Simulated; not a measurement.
# P2O5: one candidate structure, part 3 of 3

Where does P2O5 go from the start given, structure reported for this formula (Fdd2, No. 43)?

DFT PBE, scalar-relativistic, plane waves, PAW. Earlier steps stand in the parts before.

## (4) Relaxing cell and atoms

input.yaml reads:

```yaml
crystal:
  lattice:
    - [0.0, 8.2980107996, 2.7565097449]
    - [4.1017719608, 0.0, 2.7565097449]
    - [4.1017719608, 8.2980107996, 0.0]
  atoms:
    - { symbol: P, position: [0.9970306149, 0.9980356839, 0.1551214294] }
    - { symbol: P, position: [0.9980356839, 0.9970306149, 0.8498122718] }
    - { symbol: P, position: [0.0948785706, 0.4001877282, 0.2529693851] }
    - { symbol: P, position: [0.4001877282, 0.0948785706, 0.2519643161] }
    - { symbol: O, position: [0.6676324243, 0.8806309795, 0.4493126415] }
    - { symbol: O, position: [0.8806309795, 0.6676324243, 0.0024239547] }
    - { symbol: O, position: [0.8006873585, 0.2475760453, 0.5823675757] }
    - { symbol: O, position: [0.2475760453, 0.8006873585, 0.3693690205] }
    - { symbol: O, position: [0.1850938715, 0.7575961463, 0.0849305782] }
    - { symbol: O, position: [0.7575961463, 0.1850938715, 0.972379404] }
    - { symbol: O, position: [0.1650694218, 0.277620596, 0.0649061285] }
    - { symbol: O, position: [0.277620596, 0.1650694218, 0.4924038537] }
    - { symbol: O, position: [0.1379802796, 0.1379802796, 0.8620197204] }
    - { symbol: O, position: [0.3879802796, 0.3879802796, 0.1120197204] }
basis:
  ecutwfc: 420
kpoints:
  mp_grid: { grid: [6, 6, 6] }
hamiltonian:
  xc: pbe
scf:
  occupations: { method: gaussian, width: 0.02 }
output:
  forces: true
  stress: true
  eigenvalues: true
relax:
  adjacent_minimum: "off"
  f_tol: 0.01
  max_steps: 80
  cell: { stress_tol: 0.05 }
```

Run with:

```sh
$ dft run input.yaml --threads 1 --pin off --max-ram 2560MiB --backend cpu --events-out ev --progress --plain --runs-dir out
```

What it wrote:

```text
Warning: RAYON_NUM_THREADS=1 ignored (pool sized by the plan → 1); use --threads N
Engine: dft, x86_64-unknown-linux-gnu
Pseudopotentials: kind: paw
Pseudopotential: P, paw, valence charge 5, recommended cutoff 420 eV (normal), P.paw
Pseudopotential: O, paw, valence charge 6, recommended cutoff 420 eV (normal), O.paw
Functional definition: PBE
  parameter kappa = 0.804
  parameter beta = 0.06672455060314922
  exchange = pbe_x(kappa = kappa, mu = beta*pi^2/3)
  correlation = pbe_c(beta = beta)
Crystal: 14 atoms, lattice volume = 187.644 Å³
Basis set: ecut = 420 eV, 3619 PW (Γ), exchange–correlation on 120×72×128 points (8 copies of the dense FFT grid, shifted against one another)
Bands: 54, of which v1, the nominal top of the filled ones, is band 40 counted from 1 (39 counted from 0)
Symmetry: 4 space group operations
Space group: Fdd2 (ITA 43), of the structure as read, at distance tolerance 5.7e-5 Å
k-points: 46 of 216 (time reversal used)
Non-local potential: P, projectors of the file, l = 0: 2, l = 1: 2, l = 2: 2
Non-local potential: O, projectors of the file, l = 0: 2, l = 1: 2, l = 2: 1
PAW form: soft (Blöchl's): semilocal exchange-correlation on the pseudo side does not see the compensation charge
PAW one-centre angular grid: P, 110 points (default); XC on 64 Gauss nodes
PAW one-centre angular grid: O, 110 points (default); XC on 64 Gauss nodes
Initial density: superposition of atomic densities (neutral atoms: chi_scale 0, normalization atom), corrected by the library's trained network
Initial wavefunctions: pseudopotential atomic-orbital guess
Functional: x = pbe(κ = 0.804, μ = 0.2195149727645171), c = pbe(β = 0.06672455060314922)
SCF iter   1: F=—  HF=-8699.398612 eV  |F-HF|=—  |Δ(HF+E_count)|=         —  Δρ=2.81e-3  dr2=5.22e-3  ethr=1.77e-3  ⟨swp⟩=7.9  Hψ=13566  notcnv=0  defer=67
preconditioner: auto → Resta (q_TF=auto, 2.367 Å⁻¹)  ε∞=3.2  [insulator: Δε(μ)=5.213 eV  Ē_g=16.345 eV  σ=0.020 eV  W_gap=1.00  n_scr=42 (ndim 8)  ℏωp=24.2 eV  f_vac=0.167  D(μ)=0.00/eV (n_scr^D=0)  ε∞_Penn≈3.2]
SCF iter   2: F=—  HF=-8699.403457 eV  |F-HF|=—  |Δ(HF+E_count)|=   4.84e-3  Δρ=1.54e-3  dr2=1.70e-3  ethr=6.53e-6  ⟨swp⟩=3.5  Hψ=6024  notcnv=0  defer=357
SCF iter   3: F=—  HF=-8699.405301 eV  |F-HF|=—  |Δ(HF+E_count)|=   1.84e-3  Δρ=6.71e-4  dr2=6.08e-4  ethr=2.12e-6  ⟨swp⟩=2.0  Hψ=3975  notcnv=0  defer=357
SCF iter   4: F=—  HF=-8699.405453 eV  |F-HF|=—  |Δ(HF+E_count)|=   1.52e-4  Δρ=1.31e-4  dr2=2.60e-5  ethr=7.60e-7  ⟨swp⟩=3.0  Hψ=3959  notcnv=0  defer=357
SCF iter   5: F=—  HF=-8699.405356 eV  |F-HF|=—  |Δ(HF+E_count)|=   9.67e-5  Δρ=5.08e-5  dr2=6.25e-6  ethr=3.25e-8  ⟨swp⟩=2.8  Hψ=3889  notcnv=0  defer=357
SCF iter   6: F=—  HF=-8699.405362 eV  |F-HF|=—  |Δ(HF+E_count)|=   6.30e-6  Δρ=3.30e-5  dr2=1.38e-6  ethr=7.81e-9  ⟨swp⟩=2.0  Hψ=3655  notcnv=0  defer=357
SCF iter   7: F=—  HF=-8699.405362 eV  |F-HF|=—  |Δ(HF+E_count)|=   1.41e-7  Δρ=9.17e-6  dr2=1.10e-7  ethr=1.73e-9  ⟨swp⟩=2.0  Hψ=3842  notcnv=0  defer=357
SCF iter   8: F=-8699.405362 eV  HF=-8699.405362 eV  |F-HF|=4.41e-9  |Δ(HF+E_count)|=   7.35e-8  Δρ=2.95e-6  dr2=1.18e-8  ethr=1.25e-10  ⟨swp⟩=13.8  Hψ=12544  notcnv=0
SCF 1 converged in 8 iterations: F = -8699.405362 eV  dr2 = 1.18e-8
relax step   1: F+E_penalty+E_count = -8699.40536232 eV  Δ(F+E_penalty+E_count) = +0.000e0 eV  max|allowed force component| = 3.036e-2 eV/Å  Δτ_max = 0.0000 Å  P = +0.176 GPa  Ω = 187.644 Å³  (8 SCF iters, dr2 threshold 1.00e-7 eV, accepted)
[... from here on, the SCF cycles and remarks between the steps are left out ...]
relax step   2: F+E_penalty+E_count = -8699.40371940 eV  Δ(F+E_penalty+E_count) = +1.643e-3 eV  max|allowed force component| = 3.331e-2 eV/Å  Δτ_max = 0.0144 Å  P = +0.052 GPa  Ω = 188.667 Å³  energy of the carried Pulay correction = -4.078e-3 eV  (6 SCF iters, dr2 threshold 2.31e-7 eV, accepted)
relax step   3: F+E_penalty+E_count = -8699.40126255 eV  Δ(F+E_penalty+E_count) = +2.457e-3 eV  max|allowed force component| = 2.605e-2 eV/Å  Δτ_max = 0.0112 Å  P = -0.022 GPa  Ω = 189.490 Å³  energy of the carried Pulay correction = -7.346e-3 eV  (6 SCF iters, dr2 threshold 6.93e-8 eV, accepted)
relax step   4: F+E_penalty+E_count = -8699.39347777 eV  Δ(F+E_penalty+E_count) = +7.785e-3 eV  max|allowed force component| = 3.151e-1 eV/Å  Δτ_max = 0.0443 Å  P = +0.348 GPa  Ω = 189.611 Å³  energy of the carried Pulay correction = -7.825e-3 eV  (8 SCF iters, dr2 threshold 4.24e-8 eV, rejected (line search))
relax step   5: F+E_penalty+E_count = -8699.40030437 eV  Δ(F+E_penalty+E_count) = +9.582e-4 eV  max|allowed force component| = 9.535e-3 eV/Å  Δτ_max = 0.0178 Å  P = -0.031 GPa  Ω = 189.910 Å³  energy of the carried Pulay correction = -9.007e-3 eV  (10 SCF iters, accepted)
relax step   6: F+E_penalty+E_count = -8699.40046967 eV  Δ(F+E_penalty+E_count) = -1.653e-4 eV  max|allowed force component| = 1.679e-2 eV/Å  Δτ_max = 0.0032 Å  P = +0.051 GPa  Ω = 189.885 Å³  energy of the carried Pulay correction = -8.906e-3 eV  (6 SCF iters, dr2 threshold 6.78e-9 eV, accepted)
relax step   7: F+E_penalty+E_count = -8699.40017812 eV  Δ(F+E_penalty+E_count) = +2.915e-4 eV  max|allowed force component| = 1.420e-2 eV/Å  Δτ_max = 0.0015 Å  P = +0.007 GPa  Ω = 189.961 Å³  energy of the carried Pulay correction = -9.207e-3 eV  (6 SCF iters, dr2 threshold 1.76e-8 eV, accepted)
relax step   8: F+E_penalty+E_count = -8699.40020956 eV  Δ(F+E_penalty+E_count) = -3.143e-5 eV  max|allowed force component| = 1.874e-3 eV/Å  Δτ_max = 0.0008 Å  P = -0.009 GPa  Ω = 189.955 Å³  energy of the carried Pulay correction = -9.186e-3 eV  (5 SCF iters, dr2 threshold 1.26e-8 eV, accepted)
relax step   9: F+E_penalty+E_count = -8699.41070980 eV  Δ(F+E_penalty+E_count) = -1.050e-2 eV  max|allowed force component| = 2.229e-3 eV/Å  Δτ_max = 0.0000 Å  P = +0.090 GPa  Ω = 189.955 Å³  stress off target by 1.74e-1 GPa  SCF on the basis re-selected at this cell (its energy is not comparable with the rows above)  (6 SCF iters)
relax step  10: F+E_penalty+E_count = -8699.40707235 eV  Δ(F+E_penalty+E_count) = +3.637e-3 eV  max|allowed force component| = 2.597e-2 eV/Å  Δτ_max = 0.0148 Å  P = +0.012 GPa  Ω = 191.109 Å³  energy of the carried Pulay correction = -4.486e-3 eV  (7 SCF iters, dr2 threshold 7.54e-8 eV, accepted)
relax step  11: F+E_penalty+E_count = -8699.40705831 eV  Δ(F+E_penalty+E_count) = +1.404e-5 eV  max|allowed force component| = 1.259e-2 eV/Å  Δτ_max = 0.0028 Å  P = -0.005 GPa  Ω = 191.130 Å³  energy of the carried Pulay correction = -4.549e-3 eV  (6 SCF iters, dr2 threshold 4.22e-8 eV, accepted)
relax step  12: F+E_penalty+E_count = -8699.40699257 eV  Δ(F+E_penalty+E_count) = +6.574e-5 eV  max|allowed force component| = 1.055e-3 eV/Å  Δτ_max = 0.0012 Å  P = +0.002 GPa  Ω = 191.149 Å³  energy of the carried Pulay correction = -4.634e-3 eV  (5 SCF iters, dr2 threshold 9.91e-9 eV, accepted)
relax step  13: F+E_penalty+E_count = -8699.41228366 eV  Δ(F+E_penalty+E_count) = -5.291e-3 eV  max|allowed force component| = 8.103e-4 eV/Å  Δτ_max = 0.0000 Å  P = +0.025 GPa  Ω = 191.149 Å³  stress off target by 7.80e-2 GPa  SCF on the basis re-selected at this cell (its energy is not comparable with the rows above)  (6 SCF iters)
relax step  14: F+E_penalty+E_count = -8699.41052753 eV  Δ(F+E_penalty+E_count) = +1.756e-3 eV  max|allowed force component| = 5.034e-3 eV/Å  Δτ_max = 0.0084 Å  P = +0.016 GPa  Ω = 191.676 Å³  energy of the carried Pulay correction = -2.006e-3 eV  (7 SCF iters, dr2 threshold 1.52e-8 eV, accepted)
relax step  15: F+E_penalty+E_count = -8699.41258653 eV  Δ(F+E_penalty+E_count) = -2.059e-3 eV  max|allowed force component| = 4.979e-3 eV/Å  Δτ_max = 0.0000 Å  P = +0.020 GPa  Ω = 191.676 Å³  stress off target by 5.84e-2 GPa  SCF on the basis re-selected at this cell (its energy is not comparable with the rows above)  (5 SCF iters)
relax step  16: F+E_penalty+E_count = -8699.41136566 eV  Δ(F+E_penalty+E_count) = +1.221e-3 eV  max|allowed force component| = 3.079e-3 eV/Å  Δτ_max = 0.0054 Å  P = -0.001 GPa  Ω = 192.021 Å³  energy of the carried Pulay correction = -1.307e-3 eV  (7 SCF iters, dr2 threshold 8.52e-9 eV, accepted)
relax step  17: F+E_penalty+E_count = -8699.41247636 eV  Δ(F+E_penalty+E_count) = -1.111e-3 eV  max|allowed force component| = 3.032e-3 eV/Å  Δτ_max = 0.0000 Å  P = +0.001 GPa  Ω = 192.021 Å³  stress off target by 2.43e-2 GPa  SCF on the basis re-selected at this cell (its energy is not comparable with the rows above)  (5 SCF iters)
basis re-selected at this cell: Δ(F+E_penalty+E_count) = -1.111e-3 eV, ΔP = +0.002 GPa vs the last step (what re-selecting the basis moved, of the pressure what is left beyond the Pulay correction that the steps carried, after the strain that the cell walked since its last selection, with what the two solves' SCF thresholds leave and, on support functions, any second-order correction that the steps lacked; it is no measure of the basis error at this ecutwfc). This SCF's stress stands 2.43e-2 GPa from its target on what of the cell is left free (relax.cell.stress_tol is 5.00e-2 GPa) and its largest allowed force component is 3.03e-3 eV/Å (relax.f_tol is 1.00e-2 eV/Å): within both
SCF converged after 5 iterations
Free energy (F): -8699.412476 eV
Harris-Foulkes:  -8699.412476 eV  (|F-HF|=6.55e-11)
Internal energy: -8699.412476 eV  (E = F + TS)
E sigma→0 (E₀):  -8699.412476 eV
Fermi energy:    3.921636 eV
--- Per-component energies (eV) ---
  E_band       = -490.182102
  E_kinetic    = 2080.123115
  E_local      = -5607.642654  (includes V_loc(G=0)·N_el)
  E_nonlocal   = 601.294530
  E_hartree    = 2009.824890
  E_xc         = -989.212391
  E_vxc        = -1191.471286  (∫ρ·V_xc dr)
  E_paw        = -3861.524307  (= ΣΔE_a)
  E_vpaw       = -392.160671  (= ΣTr[D̂ρ^β])
  E_aug_tail   = 0.025005  (compensation charges beyond the density's cutoff)
  E_ewald      = -2932.300664
  E_smearing   = -0.000000  (= −TS)
  E_closure    = -0.000000  (closes the sum)
  Σ components = -8699.412476   (vs F -8699.412476, Δ=0.00e0)
--- Forces (eV/Å), atoms counted from 1 ---
  atom   1  P      0.00046589    -0.00037912     0.00303158
  atom   2  P     -0.00046589     0.00037912     0.00303158
  atom   3  P      0.00046589     0.00037912     0.00303158
  atom   4  P     -0.00046589    -0.00037912     0.00303158
  atom   5  O      0.00015053    -0.00011130    -0.00149207
  atom   6  O     -0.00015053     0.00011130    -0.00149207
  atom   7  O      0.00015053     0.00011130    -0.00149207
  atom   8  O     -0.00015053    -0.00011130    -0.00149207
  atom   9  O     -0.00088786     0.00099208    -0.00087179
  atom  10  O      0.00088786    -0.00099208    -0.00087179
  atom  11  O     -0.00088786    -0.00099208    -0.00087179
  atom  12  O      0.00088786     0.00099208    -0.00087179
  atom  13  O      0.00000000     0.00000000    -0.00133683
  atom  14  O      0.00000000     0.00000000    -0.00133683
  max |Σ_I F_I| component: 2.81e-6 eV/Å
--- Stress (GPa, compression-positive) ---
       -0.017143       0.000000       0.000000
        0.000000      -0.004296       0.000000
        0.000000       0.000000       0.024318
  P = ⅓ Tr σ = 0.0010 GPa (0.010 kbar)
--- Band table (eV; the first three rows and the last of 46) ---
  k-point 0: bands = ["-20.5856", "-19.8759", "-19.1580", "-17.8487", "-17.8403", "-17.7639", "-16.3082", "-15.9144", "-15.8721", "-15.8542", "-11.1043", "-9.4634", "-7.4327", "-6.1539", "-5.9762", "-5.7523", "-4.1549", "-3.9988", "-3.5294", "-2.5203", "-2.5027", "-2.4242", "-2.2935", "-2.2666", "-1.7954", "-1.6314", "-0.9854", "-0.6279", "-0.4447", "-0.3082", "-0.2827", "0.1595", "0.8147", "0.8263", "0.9182", "1.0144", "1.0447", "1.1966", "1.2019", "1.2946", "6.5377", "8.4573", "8.5212", "8.9914", "9.3921", "9.8666", "10.0829", "10.4393", "10.4530", "10.7389", "11.2439", "11.5988", "11.6048", "12.1123"]
[... 3 lines left out ...]
--- Relaxed structure (13 steps of the walk, 12 accepted, 4 SCFs on fresh bases) ---
  F+E_penalty+E_count = -8699.41247636 eV   max|allowed force component| = 3.032e-3 eV/Å   (the final SCF, on the basis selected at the relaxed cell)
  cell:  # Å, volume = 192.0212 Å³
    - [0.0, 8.319942239431281, 2.838931437678806]
    - [4.0648438140839, 0.0, 2.838931437678806]
    - [4.0648438140839, 8.319942239431281, 0.0]
  atoms:
    - { symbol: P, position: [0.9975032963414214, 0.9961129090792797, 0.15542916356657854] }
    - { symbol: P, position: [0.9961129090792797, 0.9975032963414214, 0.8509546310127207] }
    - { symbol: P, position: [0.0945708364334214, 0.3990453689872795, 0.2524967036585789] }
    - { symbol: P, position: [0.39904536898727927, 0.0945708364334216, 0.25388709092072037] }
    - { symbol: O, position: [0.6735691030831781, 0.8918515403079759, 0.4454968081007352] }
    - { symbol: O, position: [0.8918515403079761, 0.6735691030831779, -0.010917451491888941] }
    - { symbol: O, position: [0.804503191899265, 0.2609174514918894, 0.5764308969168218] }
    - { symbol: O, position: [0.26091745149188905, 0.8045031918992653, 0.3581484596920237] }
    - { symbol: O, position: [0.183408290322028, 0.7498953219723828, 0.08369054684457783] }
    - { symbol: O, position: [0.7498953219723823, 0.1834082903220285, 0.9830058408610116] }
    - { symbol: O, position: [0.16630945315542245, 0.2669941591389887, 0.06659170967797179] }
    - { symbol: O, position: [0.2669941591389887, 0.16630945315542245, 0.500104678027617] }
    - { symbol: O, position: [0.1316595388937335, 0.1316595388937335, 0.8683404611062665] }
    - { symbol: O, position: [0.3816595388937334, 0.3816595388937334, 0.11834046110626661] }
```

Wall time 6.4 min (1 thread of INTEL XEON PLATINUM 8581C at 2.30GHz (Emerald Rapids), shared host); peak memory 0.72 GiB.

The steps of the relaxation:

```csv
step,E - E(step 1) (eV/cell),largest force component (eV/Å),pressure (GPa),volume (Å³)
1,0.0000,0.0304,0.18,187.64
2,0.0016,0.0333,0.05,188.67
3,0.0041,0.0260,-0.02,189.49
4,0.0119,0.3151,0.35,189.61
5,0.0051,0.0095,-0.03,189.91
6,0.0049,0.0168,0.05,189.88
7,0.0052,0.0142,0.01,189.96
8,0.0052,0.0019,-0.01,189.96
9,-0.0053,0.0022,0.09,189.96
10,-0.0017,0.0260,0.01,191.11
11,-0.0017,0.0126,0.00,191.13
12,-0.0016,0.0011,0.00,191.15
13,-0.0069,0.0008,0.02,191.15
14,-0.0052,0.0050,0.02,191.68
15,-0.0072,0.0050,0.02,191.68
16,-0.0060,0.0031,0.00,192.02
17,-0.0071,0.0030,0.00,192.02
```

Step 1 is the start. Steps 9, 13, 15, 17 each repeat the geometry before them on a plane-wave basis chosen anew, so the energy can jump there without any move. Step 4 was tried and not accepted. The walk judges its steps with a correction for the finite basis (Pulay term) that this column leaves out, so accepted steps can climb here and lower ones be refused.

|  | before | after | change |
| --- | --- | --- | --- |
| a (Å) | 8.744 | 8.791 | +0.5 % |
| b (Å) | 4.942 | 4.958 | +0.3 % |
| c (Å) | 9.256 | 9.260 | 0.0 % |
| α (°) | 68.42 | 68.91 | +0.7 % |
| β (°) | 31.71 | 31.75 | +0.1 % |
| γ (°) | 79.87 | 79.34 | -0.7 % |
| volume (Å³/atom) | 13.40 | 13.72 | +2.3 % |
| shortest distance (Å) | 1.459 | 1.459 | 0.0 % |
| space group (0.01 Å) | Fdd2 | Fdd2 | same |

Forces and stress were held to the start's 4 operations: a distortion of lower symmetry was not tested.

## (5) Results

What follows sums up all 3 parts. Changes of volume or cell count from the first structure of part 1.

Formation energies count from the elements, computed with the same settings in runs not shown here.

| quantity | value |
| --- | --- |
| cell (conventional) | a = 8.130 Å, b = 16.640 Å, c = 5.678 Å, α = 90.00°, β = 90.00°, γ = 90.00° |
| space group | Fdd2 (No. 43) |
| volume | 13.72 Å³/atom |
| gap on the mesh | 5.23 eV |
| formation energy from the elements | -1.931 eV/atom |

In words: The space group stayed Fdd2, and from the first guess the volume went from 12.45 to 13.72 Å³/atom. With -1.93 eV/atom it lies under the elements, which doesn't yet make it stable against other compounds of them.

These are semilocal Kohn-Sham gaps, which aren't the measured quantity. Such gaps usually fall short of the measured ones.
